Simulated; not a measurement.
# TlO2: what a guessed cell relaxes into

Where does this trial cell of TlO2 go when cell and atoms are let free?

Program: an electronic-structure code. Level of theory: DFT PBE, scalar-relativistic, plane waves, PAW. These are calculated values, not measurements.

### Step 1. Starting point

Symmetry: C2/m, No. 12, monoclinic system. Conventional cell: a = 5.208 Å, b = 3.040 Å, c = 17.000 Å, α = 90.00°, β = 90.00°, γ = 90.00°. Tl (site symmetry 2/m) is surrounded by 6 O at 2.10 Å. O (site symmetry m) is surrounded by 3 Tl at 2.10 Å.

Coordinates:

```xyz
3
Lattice="3.0151 0.0000 0.0000 -1.4826 2.6254 0.0000 0.0000 0.0000 17.0000" Properties=species:S:1:pos:R:3 pbc="T T F"
Tl    0.7662    1.3127    8.5000
O     2.2731    0.4331    9.6608
O    -0.7407    2.1923    7.3392
```

A structure generator made this guess: species swapped into a sheet modelled on a layer of CrO2, with Tl on the Cr sites. The dimensions are guesses.

Only a and b are periodic; c spans vacuum, so the box's volume, pressure and space group aren't properties of the sheet.

### Step 2. Probe: one point on a coarse mesh

The input, input.yaml:

```yaml
crystal:
  lattice:
    - [3.01507781, 0.0, 0.0]
    - [-1.48261054, 2.62536904, 0.0]
    - [0.0, 0.0, 17.0]
  atoms:
    - { symbol: Tl, position: [0.5, 0.5, 0.5] }
    - { symbol: O, position: [0.835039, 0.164961, 0.5682826] }
    - { symbol: O, position: [0.164961, 0.835039, 0.4317174] }
  periodic: [true, true, false]
basis:
  ecutwfc: 420
kpoints:
  mp_grid: { grid: [6, 6, 1] }
hamiltonian:
  xc: pbe
scf:
  occupations: { method: gaussian, width: 0.1 }
  lower_state_search: "off"
output:
  forces: true
  stress: true
  eigenvalues: true
```

Started as:

```console
$ dft run input.yaml --threads 1 --pin off --max-ram 2560MiB --backend cpu --events-out ev --progress --plain --runs-dir out
```

Standard output, shortened:

```text
[...]
SCF converged after 7 iterations
Free energy (F): -12572.547307 eV
[...]
E sigma→0 (E₀):  -12572.537072 eV
Entropy (-TS):   -0.020469 eV (-6.823 meV/atom)
Fermi energy:    -8.149221 eV
[...]
--- Forces (eV/Å), atoms counted from 1 ---
  atom   1  Tl     0.00000000     0.00000000     0.00000000
  atom   2  O     -0.00161128     0.00094053     2.06772264
  atom   3  O      0.00161128    -0.00094053    -2.06772264
[...]
--- 2D stress c σ (N/m, compression-positive) ---
       27.216889      -0.141859       0.000000
       -0.141859      27.056667       0.000000
        0.000000       0.000000       0.000000
  P = ½ c Tr σ = 27.1368 N/m
--- Band table (eV; the first three rows and the last of 13) ---
  k-point 0: bands = ["-27.3295", "-25.5278", "-19.3311", "-19.2658", "-19.0004", "-17.9528", "-17.9263", "-12.3011", "-9.8598", "-9.8074", "-9.7360", "-7.8732", "-7.8709", "-5.1810", "-1.3239 (-1.3239°)", "-0.2017", "-0.0977"]
[...]
  ° read free of the cell's end (the report's vacuum.weakly_bound_levels)
```

Run time: 6.7 s. Hardware: 1 thread of Intel Xeon at 2.50GHz (Skylake/Cascade Lake), shared host; peak memory 0.45 GiB.

Read-out: largest force 2.07 eV/Å, gap on this mesh none (metal). A guess like this is first relaxed loosely on the coarse mesh.

### Step 3. Coarse relaxation

input.yaml: that of step 2 with these lines changed.

```diff
@@ -23 +23,6 @@
   eigenvalues: true
+relax:
+  adjacent_minimum: "off"
+  f_tol: 0.04
+  max_steps: 70
+  cell: { stress_2d_tol: 0.16 }
```

Started as:

```console
$ dft run input.yaml --threads 1 --pin off --max-ram 2560MiB --backend cpu --events-out ev --progress --plain --runs-dir out
```

Standard output:

```text
Warning: crystal.periodic: the lattice vector that does not repeat stood 0.000° off the slab's normal, 17.000 Å along it as the deck builds it. The run solves the slab on a vector along the normal, 28.443 Å long, with every atom where it was (on the deck's vector they left 14.68 Å outside them, and the widest stretch free of ions among them is 1.16 Å). A fractional position that the run reports is one of the run's cell, which starts as this one, and not of the deck's: it goes into a deck with that cell's vectors. The slab on that cell runs as it stands in a deck that lists each atom with its symbol and moment, types crystal.periodic and leaves out crystal.checkpoint, crystal.saddle_side, crystal.structure_sha256, crystal.space_group, crystal.setting, crystal.reduce_to_primitive, crystal.supercell, crystal.defects and each atom's wyckoff. Where those keys changed the vectors of the plane, lay the indices of each lattice_plane and lattice_line anew on these rows. Along the normal they count this vector already. An outside_sphere can name other atoms there (type this run's as sites). In the order of the run's atom list the slab is: crystal.lattice: [[3.01507781, 0.0, 0.0], [-1.48261054, 2.62536904, 0.0], [0.0, -0.0, 28.443216800000002]]; position: [0.5, 0.49999999999999994, 0.298841022791768]; position: [0.8350389999999999, 0.164961, 0.33965230683753034]; position: [0.16496100000000008, 0.835039, 0.2580297387460056];
Warning: crystal.lattice misses the space group found at crystal.symmetry.tolerance 1.0e-5 in a digit that the deck types, which is why this is a warning: making the lattice exact moves one of its numbers by a whole unit of that number's last typed decimal, or more. The operation that it misses by the most changes a squared length by the fraction 3.04e-7. The run uses the lattice that is a stretch of the typed one, with no rotation, onto the one that keeps every operation to a double's rounding (on a very oblique basis the stretch itself rounds by more); the deck's lattice vector that moved farthest moved by 2.29e-7 Å. To run the lattice as typed, set crystal.symmetry.tolerance under 3.04e-7, the least fraction by which an operation that the lattice misses changes a squared length (the same key also sets how far an atom may lie from its image, so lowering it can lose operations that the atoms keep only within it), or set crystal.symmetry.detect: false (a key that needs symmetry detection or time reversal refuses this as the deck is read). crystal.lattice made exact, in Å and degrees: [[3.01507800975895, 1.1280880253895224e-7, 0.0], [-1.4826105399999958, 2.6253688105888906, 0.0], [0.0, 0.0, 28.443216800000002]]. It is of the cell that the run set for the slab: pasted over the deck's crystal.lattice together with the atoms' positions on it (this notice's atoms.positions_frac where the atoms moved, else slab_cell_height_set's deck.positions_frac) it runs the same cell (given as lengths and angles, that cell in the form's own orientation, a rigid turn of the misfit's size from the one run here, for which a checkpoint.post_process_only pass over this run's state can be refused: where this run relaxes nothing, give such a pass this deck's own crystal.lattice, as typed; behind a relaxation, as crystal.lattice, the state's own cell, identity.cell in its checkpoint.json), and a matrix so pasted ends this notice, except on a very skew basis of the lattice, where the rounding of the pasted numbers themselves can read as a misfit: the cell is then moved again, and that move is told again. The lattice as run is in this notice's lattice.as_run_ang field (Run.prep()["deck_notices"] in Python, the deck_notice line of an events file, deck_notices of dft run --dry-run=json, or deck_notices in record.json in the deck's checkpoint.write directory).
Warning: RAYON_NUM_THREADS=1 ignored (pool sized by the plan → 1); use --threads N
crystal.periodic: the lattice vector that does not repeat stood 0.000° off the slab's normal, 17.000 Å along it as the deck builds it. The run solves the slab on a vector along the normal, 28.443 Å long, with every atom where it was (on the deck's vector they left 14.68 Å outside them, and the widest stretch free of ions among them is 1.16 Å). A fractional position that the run reports is one of the run's cell, which starts as this one, and not of the deck's: it goes into a deck with that cell's vectors. The slab on that cell runs as it stands in a deck that lists each atom with its symbol and moment, types crystal.periodic and leaves out crystal.checkpoint, crystal.saddle_side, crystal.structure_sha256, crystal.space_group, crystal.setting, crystal.reduce_to_primitive, crystal.supercell, crystal.defects and each atom's wyckoff. Where those keys changed the vectors of the plane, lay the indices of each lattice_plane and lattice_line anew on these rows. Along the normal they count this vector already. An outside_sphere can name other atoms there (type this run's as sites). In the order of the run's atom list the slab is: crystal.lattice: [[3.01507781, 0.0, 0.0], [-1.48261054, 2.62536904, 0.0], [0.0, -0.0, 28.443216800000002]]; position: [0.5, 0.49999999999999994, 0.298841022791768]; position: [0.8350389999999999, 0.164961, 0.33965230683753034]; position: [0.16496100000000008, 0.835039, 0.2580297387460056];
Engine: dft, x86_64-unknown-linux-gnu
Pseudopotentials: kind: paw
Pseudopotential: Tl, paw, valence charge 13, recommended cutoff 420 eV (normal), Tl.paw
Pseudopotential: O, paw, valence charge 6, recommended cutoff 420 eV (normal), O.paw
Functional definition: PBE
  parameter kappa = 0.804
  parameter beta = 0.06672455060314922
  exchange = pbe_x(kappa = kappa, mu = beta*pi^2/3)
  correlation = pbe_c(beta = beta)
Crystal: 3 atoms, lattice volume = 225.148 Å³
Basis set: ecut = 420 eV, 4299 PW (Γ), exchange–correlation on 48×48×384 points (8 copies of the dense FFT grid, shifted against one another)
Bands: 17, of which v1, the nominal top of the filled ones, is band 13 counted from 1 (12 counted from 0)
Symmetry: 4 space group operations
Space group: C2/m (ITA 12), of the structure as read, at distance tolerance 6.1e-5 Å
k-points: 13 of 36
Non-local potential: Tl, projectors of the file, l = 0: 2, l = 1: 2, l = 2: 2, l = 3: 1
Non-local potential: O, projectors of the file, l = 0: 2, l = 1: 2, l = 2: 1
PAW form: soft (Blöchl's): semilocal exchange-correlation on the pseudo side does not see the compensation charge
PAW one-centre angular grid: Tl, 590 points (default); XC on 64 Gauss nodes
PAW one-centre angular grid: O, 110 points (default); XC on 64 Gauss nodes
Initial density: superposition of atomic densities (neutral atoms: chi_scale 0, normalization atom), corrected by the library's trained network
Initial wavefunctions: pseudopotential atomic-orbital guess
Functional: x = pbe(κ = 0.804, μ = 0.2195149727645171), c = pbe(β = 0.06672455060314922)
SCF iter   1: F=—  HF=-12572.561516 eV  |F-HF|=—  |Δ(HF+E_count)|=         —  Δρ=9.19e-3  dr2=5.49e-2  ethr=1.77e-3  ⟨swp⟩=12.7  Hψ=2121  notcnv=0
preconditioner: auto → LDOS  [insulator: Δε(μ)=0.174 eV  Ē_g=15.812 eV  σ=0.100 eV  W_gap=0.72  n_scr=16 (ndim 8)  ℏωp=12.4 eV  f_vac=0.810  D(μ)=2.10/eV (n_scr^D=10)  ε∞_Penn≈1.6  β→1.0]
SCF iter   2: F=—  HF=-12572.552636 eV  |F-HF|=—  |Δ(HF+E_count)|=   8.88e-3  Δρ=5.21e-3  dr2=2.06e-2  ethr=2.20e-4  ⟨swp⟩=3.9  Hψ=702  notcnv=0
SCF iter   3: F=—  HF=-12572.547229 eV  |F-HF|=—  |Δ(HF+E_count)|=   5.41e-3  Δρ=5.93e-4  dr2=3.94e-4  ethr=8.23e-5  ⟨swp⟩=3.4  Hψ=516  notcnv=0
SCF iter   4: F=—  HF=-12572.547225 eV  |F-HF|=—  |Δ(HF+E_count)|=   3.94e-6  Δρ=1.30e-4  dr2=4.43e-5  ethr=1.57e-6  ⟨swp⟩=4.2  Hψ=660  notcnv=0
SCF iter   5: F=—  HF=-12572.547299 eV  |F-HF|=—  |Δ(HF+E_count)|=   7.39e-5  Δρ=8.54e-5  dr2=1.69e-5  ethr=1.77e-7  ⟨swp⟩=2.8  Hψ=400  notcnv=0
SCF iter   6: F=—  HF=-12572.547303 eV  |F-HF|=—  |Δ(HF+E_count)|=   3.56e-6  Δρ=4.92e-5  dr2=3.33e-6  ethr=6.78e-8  ⟨swp⟩=3.3  Hψ=467  notcnv=0
iter 7 did not close the SCF: its close was put off until two iterations running show no level that it waits for move by more than its bar (scf_convergence_deferred on its scf_iter line)
SCF iter   7: F=-12572.547307 eV  HF=-12572.547307 eV  |F-HF|=3.47e-7  |Δ(HF+E_count)|=   3.76e-6  Δρ=5.38e-6  dr2=3.84e-8  ethr=4.00e-10  ⟨swp⟩=16.7  Hψ=2147  notcnv=0
iter 8 did not close the SCF: its close was put off until two iterations running show no level that it waits for move by more than its bar (scf_convergence_deferred on its scf_iter line)
SCF iter   8: F=-12572.547307 eV  HF=-12572.547307 eV  |F-HF|=7.50e-9  |Δ(HF+E_count)|=   3.55e-7  Δρ=1.35e-6  dr2=2.33e-9  ethr=1.54e-10  ⟨swp⟩=7.7  Hψ=1224  notcnv=0
SCF iter   9: F=-12572.547307 eV  HF=-12572.547307 eV  |F-HF|=3.29e-10  |Δ(HF+E_count)|=   7.95e-9  Δρ=3.57e-7  dr2=1.72e-10  ethr=9.31e-12  ⟨swp⟩=4.8  Hψ=962  notcnv=0
SCF 1 converged in 9 iterations: F = -12572.547307 eV  dr2 = 1.72e-10
relax step   1: F+E_penalty+E_count = -12572.54730707 eV  Δ(F+E_penalty+E_count) = +0.000e0 eV  max|allowed force component| = 2.068e0 eV/Å  Δτ_max = 0.0000 Å  P = +27.137 N/m  Ω = 225.148 Å³  fix = [c, alpha, beta]  reactions: c +0.000 N/m; alpha +0.000, beta -0.000 N/m/rad  (9 SCF iters, dr2 threshold 1.00e-7 eV, accepted)
[... from here on, the SCF cycles and remarks between the steps are left out ...]
relax step   2: F+E_penalty+E_count = -12573.49859652 eV  Δ(F+E_penalty+E_count) = -9.513e-1 eV  max|allowed force component| = 3.734e-1 eV/Å  Δτ_max = 0.0327 Å  P = +10.955 N/m  Ω = 247.273 Å³  energy of the carried Pulay correction = -1.577e-2 eV  fix = [c, alpha, beta]  reactions: c +0.000 N/m; alpha +0.000, beta -0.000 N/m/rad  (10 SCF iters, dr2 threshold 3.00e-7 eV, accepted)
relax step   3: F+E_penalty+E_count = -12573.80142337 eV  Δ(F+E_penalty+E_count) = -3.028e-1 eV  max|allowed force component| = 9.094e-2 eV/Å  Δτ_max = 0.0640 Å  P = +3.228 N/m  Ω = 269.992 Å³  energy of the carried Pulay correction = -3.050e-2 eV  fix = [c, alpha, beta]  reactions: c +0.000 N/m; alpha +0.000, beta -0.000 N/m/rad  (10 SCF iters, dr2 threshold 3.00e-7 eV, accepted)
relax step   4: F+E_penalty+E_count = -12573.83165291 eV  Δ(F+E_penalty+E_count) = -3.023e-2 eV  max|allowed force component| = 3.298e-2 eV/Å  Δτ_max = 0.0333 Å  P = +0.225 N/m  Ω = 280.880 Å³  energy of the carried Pulay correction = -3.710e-2 eV  fix = [c, alpha, beta]  reactions: c +0.000 N/m; alpha +0.000, beta -0.000 N/m/rad  (10 SCF iters, dr2 threshold 3.00e-7 eV, accepted)
relax step   5: F+E_penalty+E_count = -12573.83159653 eV  Δ(F+E_penalty+E_count) = +5.638e-5 eV  max|allowed force component| = 1.581e-2 eV/Å  Δτ_max = 0.0017 Å  P = +0.027 N/m  Ω = 281.373 Å³  energy of the carried Pulay correction = -3.739e-2 eV  fix = [c, alpha, beta]  reactions: c +0.000 N/m; alpha +0.000, beta -0.000 N/m/rad  (7 SCF iters, dr2 threshold 1.20e-7 eV, accepted)
relax step   6: F+E_penalty+E_count = -12573.98344144 eV  Δ(F+E_penalty+E_count) = -1.518e-1 eV  max|allowed force component| = 1.387e-2 eV/Å  Δτ_max = 0.0000 Å  P = +2.386 N/m  Ω = 281.373 Å³  fix = [c, alpha, beta]  reactions: c +0.000 N/m; alpha +0.000, beta -0.000 N/m/rad  stress off target by 2.42e0 N/m on what of the cell is left free  SCF on the basis re-selected at this cell (its energy is not comparable with the rows above)  (10 SCF iters)
relax step   7: F+E_penalty+E_count = -12574.01723255 eV  Δ(F+E_penalty+E_count) = -3.379e-2 eV  max|allowed force component| = 9.512e-2 eV/Å  Δτ_max = 0.1030 Å  P = -0.637 N/m  Ω = 300.126 Å³  energy of the carried Pulay correction = -1.385e-2 eV  fix = [c, alpha, beta]  reactions: c -0.000 N/m; alpha -0.000, beta +0.000 N/m/rad  (10 SCF iters, dr2 threshold 3.00e-7 eV, accepted)
relax step   8: F+E_penalty+E_count = -12574.02187390 eV  Δ(F+E_penalty+E_count) = -4.641e-3 eV  max|allowed force component| = 3.493e-2 eV/Å  Δτ_max = 0.0121 Å  P = -0.341 N/m  Ω = 299.440 Å³  energy of the carried Pulay correction = -1.321e-2 eV  fix = [c, alpha, beta]  reactions: c -0.000 N/m; alpha -0.000, beta +0.000 N/m/rad  (9 SCF iters, dr2 threshold 3.00e-7 eV, accepted)
relax step   9: F+E_penalty+E_count = -12574.02396810 eV  Δ(F+E_penalty+E_count) = -2.094e-3 eV  max|allowed force component| = 1.466e-2 eV/Å  Δτ_max = 0.0099 Å  P = -0.173 N/m  Ω = 299.977 Å³  energy of the carried Pulay correction = -1.371e-2 eV  fix = [c, alpha, beta]  reactions: c -0.000 N/m; alpha -0.000, beta +0.000 N/m/rad  (9 SCF iters, dr2 threshold 3.00e-7 eV, accepted)
relax step  10: F+E_penalty+E_count = -12574.02552729 eV  Δ(F+E_penalty+E_count) = -1.559e-3 eV  max|allowed force component| = 1.117e-2 eV/Å  Δτ_max = 0.0070 Å  P = -0.046 N/m  Ω = 298.683 Å³  energy of the carried Pulay correction = -1.252e-2 eV  fix = [c, alpha, beta]  reactions: c -0.000 N/m; alpha -0.000, beta +0.000 N/m/rad  (7 SCF iters, dr2 threshold 6.91e-8 eV, accepted)
relax step  11: F+E_penalty+E_count = -12574.04059248 eV  Δ(F+E_penalty+E_count) = -1.507e-2 eV  max|allowed force component| = 1.041e-2 eV/Å  Δτ_max = 0.0000 Å  P = +0.037 N/m  Ω = 298.683 Å³  fix = [c, alpha, beta]  reactions: c +0.000 N/m; alpha +0.000, beta -0.000 N/m/rad  stress off target by 1.30e-1 N/m on what of the cell is left free  SCF on the basis re-selected at this cell (its energy is not comparable with the rows above)  (7 SCF iters)
basis re-selected at this cell: Δ(F+E_penalty+E_count) = -1.507e-2 eV, ΔP = +0.083 N/m vs the last step (what re-selecting the basis moved, of the pressure what is left beyond the Pulay correction that the steps carried, after the strain that the cell walked since its last selection, with what the two solves' SCF thresholds leave and, on support functions, any second-order correction that the steps lacked; it is no measure of the basis error at this ecutwfc). This SCF's stress stands 1.30e-1 N/m from its target on what of the cell is left free (relax.cell.stress_2d_tol is 1.60e-1 N/m) and its largest allowed force component is 1.04e-2 eV/Å (relax.f_tol is 4.00e-2 eV/Å): within both
SCF converged after 7 iterations
Free energy (F): -12574.040592 eV
Harris-Foulkes:  -12574.040592 eV  (|F-HF|=9.98e-9)
Internal energy: -12574.006297 eV  (E = F + TS)
E sigma→0 (E₀):  -12574.023445 eV
Entropy (-TS):   -0.034295 eV (-11.432 meV/atom)
Fermi energy:    -7.828337 eV
--- Per-component energies (eV) ---
  E_band       = -376.499543
  E_kinetic    = 683.511110
  E_local      = -34461.009741  (includes V_loc(G=0)·N_el)
  E_nonlocal   = 415.114669
  E_hartree    = 16832.521208
  E_xc         = -371.914953
  E_vxc        = -322.710940  (∫ρ·V_xc dr)
  E_paw        = -10487.951261  (= ΣΔE_a)
  E_vpaw       = -356.451731  (= ΣTr[D̂ρ^β])
  E_aug_tail   = 0.004656  (compensation charges beyond the density's cutoff)
  E_ewald      = 14815.718015
  E_smearing   = -0.034295  (= −TS)
  E_closure    = -0.000000  (closes the sum)
  Σ components = -12574.040592   (vs F -12574.040592, Δ=0.00e0)
--- Forces (eV/Å), atoms counted from 1 ---
  atom   1  Tl     0.00000000     0.00000000     0.00000000
  atom   2  O     -0.01041471     0.00607923    -0.00360976
  atom   3  O      0.01041471    -0.00607923     0.00360976
  max |Σ_I F_I| component: 3.47e-18 eV/Å
--- 2D stress c σ (N/m, compression-positive) ---
       -0.008915       0.081145      -0.000000
        0.081145       0.082734      -0.000000
       -0.000000      -0.000000       0.000000
  P = ½ c Tr σ = 0.0369 N/m
--- Band table (eV; the first three rows and the last of 13) ---
  k-point 0: bands = ["-25.1354", "-23.8108", "-17.9410", "-17.8219", "-17.4665", "-17.1403", "-17.1330", "-11.0181", "-9.2968", "-8.7563", "-8.5239", "-7.9771", "-7.6951", "-5.7588", "-1.8648 (-1.8647°)", "-0.2434", "-0.0203"]
  k-point 1: bands = ["-24.9741", "-23.9248", "-17.8124", "-17.6365", "-17.4042", "-17.1399", "-17.1153", "-11.5555", "-9.4872", "-9.0936", "-8.4394", "-8.2906", "-7.7617", "-5.0308", "-1.2376 (-1.2376°)", "0.0986", "0.4671"]
  k-point 2: bands = ["-24.6522", "-24.1061", "-17.6918", "-17.5795", "-17.1833", "-17.0630", "-16.7388", "-12.3626", "-10.2907", "-9.8942", "-8.6870", "-8.0625", "-7.7141", "-3.8704", "-0.3690", "0.8365", "1.6872"]
  k-point 12: bands = ["-24.4086", "-24.2168", "-17.5874", "-17.4050", "-17.0876", "-16.9555", "-16.3966", "-13.0424", "-10.9069", "-10.1622", "-9.0428", "-7.8881", "-7.8583", "-3.1231", "-0.1729", "1.8968", "3.0611"]
  ° read free of the cell's end (the report's vacuum.weakly_bound_levels)
--- Relaxed structure (9 steps of the walk, 9 accepted, 2 SCFs on fresh bases) ---
  F+E_penalty+E_count = -12574.04059248 eV   max|allowed force component| = 1.041e-2 eV/Å   (the final SCF, on the basis selected at the relaxed cell)
  cell:  # Å, volume = 298.6826 Å³
    - [3.444904265563683, 0.05009865800562068, 3.705358890516293e-81]
    - [-1.6503467718892766, 3.0242735998827004, 2.131409833783809e-80]
    - [3.495508163548502e-80, 2.5065670382187923e-79, 28.443216800000002]
  atoms:
    - { symbol: Tl, position: [0.5, 0.49999999999999994, 0.298841022791768] }
    - { symbol: O, position: [0.8164090524463568, 0.18359094755364308, 0.33543155535206737] }
    - { symbol: O, position: [0.1835909475536431, 0.8164090524463569, 0.26225049023146857] }
```

Wall time 2.2 min (1 thread of Intel Xeon at 2.50GHz (Skylake/Cascade Lake), shared host); peak memory 0.5 GiB.

Step by step:

| step | energy from step 1 (eV/cell) | largest force component (eV/Å) | area (Å²) |
| --- | --- | --- | --- |
| 1 | 0.0000 | 2.0677 | 7.916 |
| 2 | -0.9513 | 0.3734 | 8.694 |
| 3 | -1.2541 | 0.0909 | 9.492 |
| 4 | -1.2843 | 0.0330 | 9.875 |
| 5 | -1.2843 | 0.0158 | 9.892 |
| 6 | -1.4361 | 0.0139 | 9.892 |
| 7 | -1.4699 | 0.0951 | 10.552 |
| 8 | -1.4746 | 0.0349 | 10.528 |
| 9 | -1.4767 | 0.0147 | 10.547 |
| 10 | -1.4782 | 0.0112 | 10.501 |
| 11 | -1.4933 | 0.0104 | 10.501 |

Step 1 is the start. The plane-wave basis is chosen anew at steps 6, 11, where the geometry repeats and the energy can jump. The program itself set the box along c to 28.4 Å, to cut off the images.

|  | before | after |
| --- | --- | --- |
| a (Å) | 3.015 | 3.445 |
| b (Å) | 3.015 | 3.445 |
| γ (°) | 119.5 | 117.8 |
| area (Å²/atom) | 2.64 | 3.50 |
| thickness between outermost nuclei (Å) | 2.32 | 2.08 |
| shortest distance (Å) | 2.096 | 2.137 |
| layer group | c2/m11 (No. 18) | c2/m11 (No. 18) |

(Part 1 of 2 ends here.)
